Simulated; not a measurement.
# Cis-NiCl2(PH3)2 (Cl₂H₆NiP₂): single points with varied inputs

How do the results and run time of cis-NiCl2(PH3)2 (Cl₂H₆NiP₂) respond when the settings are drawn wide?

The runs use an electronic-structure code, Gaussian basis; the settings change from run to run.

## 1. The geometry

The geometry comes from an earlier relaxation with B3LYP-D4/def2-SVP; it is a stationary point, not always the lowest conformer.

11 atoms, charge 0, spin multiplicity 1.

Atoms are counted from 1 here; the program's logs count them from 0.

Bond lengths: Ni1–Cl2 2.196 Å, Ni1–Cl3 2.196 Å, Ni1–P4 2.174 Å, Ni1–P8 2.174 Å, P4–H5 1.430 Å, P4–H6 1.413 Å, P4–H7 1.413 Å, P8–H9 1.413 Å, P8–H10 1.413 Å, P8–H11 1.430 Å. Angles: Cl2–Ni1–Cl3 97.3°, Cl2–Ni1–P4 178.2°, Cl2–Ni1–P8 80.8°, Cl3–Ni1–P4 80.8°, Cl3–Ni1–P8 178.2°, P4–Ni1–P8 101.0°, Ni1–P4–H5 122.2°, Ni1–P4–H6 116.2°, Ni1–P4–H7 116.2°, H5–P4–H6 98.8°, H5–P4–H7 98.8°, H6–P4–H7 100.7°, Ni1–P8–H9 116.2°, Ni1–P8–H10 116.2°, Ni1–P8–H11 122.2°, H9–P8–H10 100.7°, H9–P8–H11 98.8°, H10–P8–H11 98.8°.

## 2. BLYP/def2-SVP

in.yaml

```yaml
crystal:
  periodic: [false, false, false]
  atoms:
    - {symbol: Ni, position_ang: [0.679247, 0.681181, -0.014683]}
    - {symbol: Cl, position_ang: [2.870912, 0.543522, -0.052340]}
    - {symbol: Cl, position_ang: [0.535693, 2.872781, -0.021243]}
    - {symbol: P, position_ang: [-1.484575, 0.886464, 0.022413]}
    - {symbol: H, position_ang: [-2.357798, -0.245540, 0.041672]}
    - {symbol: H, position_ang: [-2.063934, 1.588508, -1.057898]}
    - {symbol: H, position_ang: [-2.025664, 1.595868, 1.117687]}
    - {symbol: P, position_ang: [0.890338, -1.482394, -0.009605]}
    - {symbol: H, position_ang: [1.616905, -2.036467, 1.067761]}
    - {symbol: H, position_ang: [1.578015, -2.045143, -1.107811]}
    - {symbol: H, position_ang: [-0.239138, -2.358779, 0.014037]}
basis:
  gaussian: {orbitals: def2-SVP}
hamiltonian: {xc: {name: BLYP}}
scf: {omitted_lower_state_checks: [starts]}
```

Started as:

```bash
$ dft run in.yaml --threads 4 --pin off --events-out ev --progress --plain --max-ram 8704MiB
```

Log:

```text
Functional definition: BLYP
  name "BLYP"
  cite "Becke, Phys. Rev. A 38, 3098 (1988) doi:10.1103/PhysRevA.38.3098"
  cite "Lee, Yang & Parr, Phys. Rev. B 37, 785 (1988) doi:10.1103/PhysRevB.37.785"
  parameter beta = 0.0042
  parameter a = 0.04918
  parameter b = 0.132
  parameter c = 0.2533
  parameter d = 0.349
  exchange = b88_x(beta = beta)
  correlation = lyp_c(a = a, b = b, c = c, d = d)
these checks for a lower state are left out or cut short: starts
1544 factors; their error is unknown
mean field evaluation 1: about -84743.6528 eV, gradient 5.6e1 eV
mean field evaluation 2: about -84050.8503 eV, gradient 3.8e2 eV
mean field evaluation 4: about -84740.7039 eV, gradient 7.2e1 eV
mean field evaluation 8: about -84749.1041 eV, gradient 1.8e-1 eV
mean field -84749.04835182 eV, -3114.4700819611 hartree, gradient 3.3e-5 eV, S^2 0.000000; 0 other end points of the search recorded, 0 dependent functions left out
reference -84749.04875822 eV, -3114.4700968963 hartree; 49, 49 occupied and 84, 84 virtual orbitals, 1544 factors
Total energy: -84749.04875822 eV, -3114.4700968963 hartree
Checks for a lower state left out: starts
```

Run time: 2.1 s. Hardware: 4 threads of Arm Neoverse V1, shared host.

## 3. HSE06/def2-SVPD

This run has D3(BJ) with three-body dispersion.

in.yaml: that of step 2 with these lines changed.

```diff
@@ -15,4 +15,5 @@
 basis:
-  gaussian: {orbitals: def2-SVP}
-hamiltonian: {xc: {name: BLYP}}
+  gaussian: {orbitals: def2-SVPD}
+hamiltonian: {xc: {name: HSE06}, dispersion: d3bjatm}
 scf: {omitted_lower_state_checks: [starts]}
+output: {forces: true}
```

The command is unchanged.

Log, shortened:

```text
Functional definition: HSE06
  name "HSE06"
  cite "Heyd, Scuseria & Ernzerhof, J. Chem. Phys. 118, 8207 (2003) doi:10.1063/1.1564060"
  cite "Krukau, Vydrov, Izmaylov & Scuseria, J. Chem. Phys. 125, 224106 (2006) doi:10.1063/1.2404663"
  cite "Heyd & Scuseria, J. Chem. Phys. 120, 7274 (2004) doi:10.1063/1.1668634"
  cite "Ernzerhof & Perdew, J. Chem. Phys. 109, 3313 (1998) doi:10.1063/1.476928"
  cite "Perdew, Burke & Ernzerhof, Phys. Rev. Lett. 77, 3865 (1996) doi:10.1103/PhysRevLett.77.3865"
  parent pbe
[...]
  # The whole range is PBE's own exchange, as in plane waves. The composition of these papers is wPBEh.
[...]
1756 factors; integrals over basis functions are off by at most 8.6e-4 eV
191 factors; integrals over basis functions are off by at most 1.3e-6 eV
[...]
Atom 2 at     0.535693     2.872781    -0.021243 Å, force    -0.044420    -0.067338     0.001283 eV/Å
Atom 3 at    -1.484575     0.886464     0.022413 Å, force    -0.086520    -0.027289     0.001872 eV/Å
Atom 4 at    -2.357798    -0.245540     0.041672 Å, force     0.076606     0.021302    -0.001355 eV/Å
Atom 5 at    -2.063934     1.588508    -1.057898 Å, force     0.064996    -0.004900    -0.020853 eV/Å
Atom 6 at    -2.025664     1.595868     1.117687 Å, force     0.065747    -0.004609     0.018276 eV/Å
Atom 7 at     0.890338    -1.482394    -0.009605 Å, force    -0.027065    -0.086631     0.000679 eV/Å
Atom 8 at     1.616905    -2.036467     1.067761 Å, force    -0.004649     0.065467     0.019447 eV/Å
Atom 9 at     1.578015    -2.045143    -1.107811 Å, force    -0.005231     0.065288    -0.019646 eV/Å
Atom 10 at    -0.239138    -2.358779     0.014037 Å, force     0.021118     0.076678    -0.000704 eV/Å
Dipole moment:    -1.265959    -1.269566     0.027340 e Å
Checks for a lower state left out: starts
```

Run time: 7.5 s. Hardware: 4 threads of Arm Neoverse V1, shared host; peak memory 0.71 GiB.

Largest force 0.091 eV/Å, dipole 8.61 D.

## 4. SPW92/def2-TZVP

This run has atoms shaken by 0.15 Å, a grid of angular degree 47, the search for lower states set to full.

in.yaml

```yaml
crystal:
  periodic: [false, false, false]
  atoms:
    - {symbol: Ni, position_ang: [0.694543, 0.668608, 0.019188]}
    - {symbol: Cl, position_ang: [2.911263, 0.488318, 0.051441]}
    - {symbol: Cl, position_ang: [0.525501, 2.902740, -0.025321]}
    - {symbol: P, position_ang: [-1.180402, 0.869747, -0.003187]}
    - {symbol: H, position_ang: [-2.405378, -0.317372, -0.016552]}
    - {symbol: H, position_ang: [-2.135152, 1.740633, -0.936497]}
    - {symbol: H, position_ang: [-1.787578, 1.713389, 1.113013]}
    - {symbol: P, position_ang: [1.026295, -1.364404, -0.151594]}
    - {symbol: H, position_ang: [1.661687, -1.888289, 1.004700]}
    - {symbol: H, position_ang: [1.629627, -1.899198, -1.045562]}
    - {symbol: H, position_ang: [-0.312279, -2.255774, 0.130250]}
basis:
  gaussian: {orbitals: def2-TZVP, final_grid: {core_spheres: 20, valence_spheres: 16, degree: 47}}
hamiltonian: {xc: {name: SPW92}}
scf: {lower_state_search: full}
```

Same command.

Log:

```text
Functional definition: SPW92
  name "SPW92"
  cite "Dirac, Proc. Camb. Phil. Soc. 26, 376 (1930) doi:10.1017/S0305004100016108"
  cite "Slater, Phys. Rev. 81, 385 (1951) doi:10.1103/PhysRev.81.385"
  cite "Perdew & Wang, Phys. Rev. B 45, 13244 (1992) doi:10.1103/PhysRevB.45.13244"
  exchange = slater_x
  correlation = pw_c
1763 factors; their error is unknown
mean field evaluation 1: about -84538.1289 eV, gradient 7.0e1 eV
mean field evaluation 2: about -83826.4363 eV, gradient 5.1e2 eV
mean field evaluation 4: about -84541.2253 eV, gradient 5.1e1 eV
mean field evaluation 8: about -84544.5427 eV, gradient 1.0e1 eV
mean field evaluation 16: about -84544.6229 eV, gradient 1.7e-2 eV
mean field evaluation 32: about -84504.7266 eV, gradient 7.8e1 eV
mean field evaluation 64: about -84544.6229 eV, gradient 9.2e-2 eV
mean field -84544.62287443 eV, -3106.9575842318 hartree, gradient 5.7e-5 eV, S^2 0.000000; 3 other end points of the search recorded, 0 dependent functions left out
reference -84544.62291797 eV, -3106.9575858319 hartree; 49, 49 occupied and 180, 180 virtual orbitals, 1763 factors
Total energy: -84544.62291797 eV, -3106.9575858319 hartree
```

It took 8 s on 4 threads of Arm Neoverse V1, shared host.

## 5. wPBEh/STO-3G

Options: charge +1, multiplicity 2, relativity set to none, high accuracy.

in.yaml

```yaml
crystal:
  periodic: [false, false, false]
  atoms:
    - {symbol: Ni, position_ang: [0.679247, 0.681181, -0.014683]}
    - {symbol: Cl, position_ang: [2.870912, 0.543522, -0.052340]}
    - {symbol: Cl, position_ang: [0.535693, 2.872781, -0.021243]}
    - {symbol: P, position_ang: [-1.484575, 0.886464, 0.022413]}
    - {symbol: H, position_ang: [-2.357798, -0.245540, 0.041672]}
    - {symbol: H, position_ang: [-2.063934, 1.588508, -1.057898]}
    - {symbol: H, position_ang: [-2.025664, 1.595868, 1.117687]}
    - {symbol: P, position_ang: [0.890338, -1.482394, -0.009605]}
    - {symbol: H, position_ang: [1.616905, -2.036467, 1.067761]}
    - {symbol: H, position_ang: [1.578015, -2.045143, -1.107811]}
    - {symbol: H, position_ang: [-0.239138, -2.358779, 0.014037]}
basis:
  gaussian: {orbitals: STO-3G}
total_charge: 1
magnetization: {spin_polarized: true, initial_magnetization: 1}
hamiltonian: {xc: {name: wPBEh}, pseudopotentials: {relativity: none}}
accuracy: high
scf: {omitted_lower_state_checks: [starts]}
output: {forces: true}
```

Launched as before.

Log, shortened:

```text
Functional definition: wPBEh
  name "wPBEh"
  cite "Heyd, Scuseria & Ernzerhof, J. Chem. Phys. 118, 8207 (2003) doi:10.1063/1.1564060"
  cite "Krukau, Vydrov, Izmaylov & Scuseria, J. Chem. Phys. 125, 224106 (2006) doi:10.1063/1.2404663"
  cite "Heyd & Scuseria, J. Chem. Phys. 120, 7274 (2004) doi:10.1063/1.1668634"
  cite "Ernzerhof & Perdew, J. Chem. Phys. 109, 3313 (1998) doi:10.1063/1.476928"
  cite "Perdew, Burke & Ernzerhof, Phys. Rev. Lett. 77, 3865 (1996) doi:10.1103/PhysRevLett.77.3865"
  parent pbe
[...]
1178 factors; integrals over basis functions are off by at most 1.9e-8 eV
104 factors; integrals over basis functions are off by at most 7.8e-10 eV
[...]
mean field -83799.14376996 eV, -3079.5617324463 hartree, gradient 4.9e-8 eV, S^2 1.613434; 0 other end points of the search recorded, 0 dependent functions left out
[...]
Atom 2 at     0.535693     2.872781    -0.021243 Å, force     0.427721    -0.158828    -0.019185 eV/Å
Atom 3 at    -1.484575     0.886464     0.022413 Å, force    -4.545649    -0.344017     0.144947 eV/Å
Atom 4 at    -2.357798    -0.245540     0.041672 Å, force     0.574128     0.536423    -0.013398 eV/Å
Atom 5 at    -2.063934     1.588508    -1.057898 Å, force     0.382623    -0.136635     0.245800 eV/Å
Atom 6 at    -2.025664     1.595868     1.117687 Å, force     0.352362    -0.131946    -0.263444 eV/Å
Atom 7 at     0.890338    -1.482394    -0.009605 Å, force    -0.341488    -4.570188    -0.005368 eV/Å
Atom 8 at     1.616905    -2.036467     1.067761 Å, force    -0.143036     0.363429    -0.257118 eV/Å
Atom 9 at     1.578015    -2.045143    -1.107811 Å, force    -0.125242     0.346521     0.259035 eV/Å
Atom 10 at    -0.239138    -2.358779     0.014037 Å, force     0.540449     0.571455    -0.007487 eV/Å
Dipole moment:    -1.645678    -1.632988     0.035983 e Å
Checks for a lower state left out: starts
```

Wall time 17 s (4 threads of Arm Neoverse V1, shared host).

Largest force 4.583 eV/Å, ⟨S²⟩ 1.613. The spin excess of 0.86 shows a contaminated determinant.

## 6. All runs side by side

| level | charge | multiplicity | geometry | functions | energy (eV) | time |
| --- | --- | --- | --- | --- | --- | --- |
| BLYP/def2-SVP | 0 | 1 | relaxed | 133 | -84749.049 | 2.1 s |
| HSE06/def2-SVPD | 0 | 1 | relaxed | 184 | -84726.232 | 7.5 s |
| SPW92/def2-TZVP | 0 | 1 | shaken | 229 | -84544.623 | 8 s |
| wPBEh/STO-3G | 1 | 2 | relaxed | 60 | -83799.144 | 17 s |

## 7. What came out

| quantity | value |
| --- | --- |
| runs | 4 |
| quickest | BLYP/def2-SVP, 2.1 s |
| slowest | wPBEh/STO-3G, 17 s |
| spread of total energies, same state and geometry | 22.8 eV |

In words: Run time spans a factor of 8, from BLYP/def2-SVP to wPBEh/STO-3G. The jobs differ in tasks and options as well as level. At the B3LYP-D4/def2-SVP geometry and in the same state, runs without warnings or point charges leave forces up to 0.09 eV/Å (HSE06/def2-SVPD).
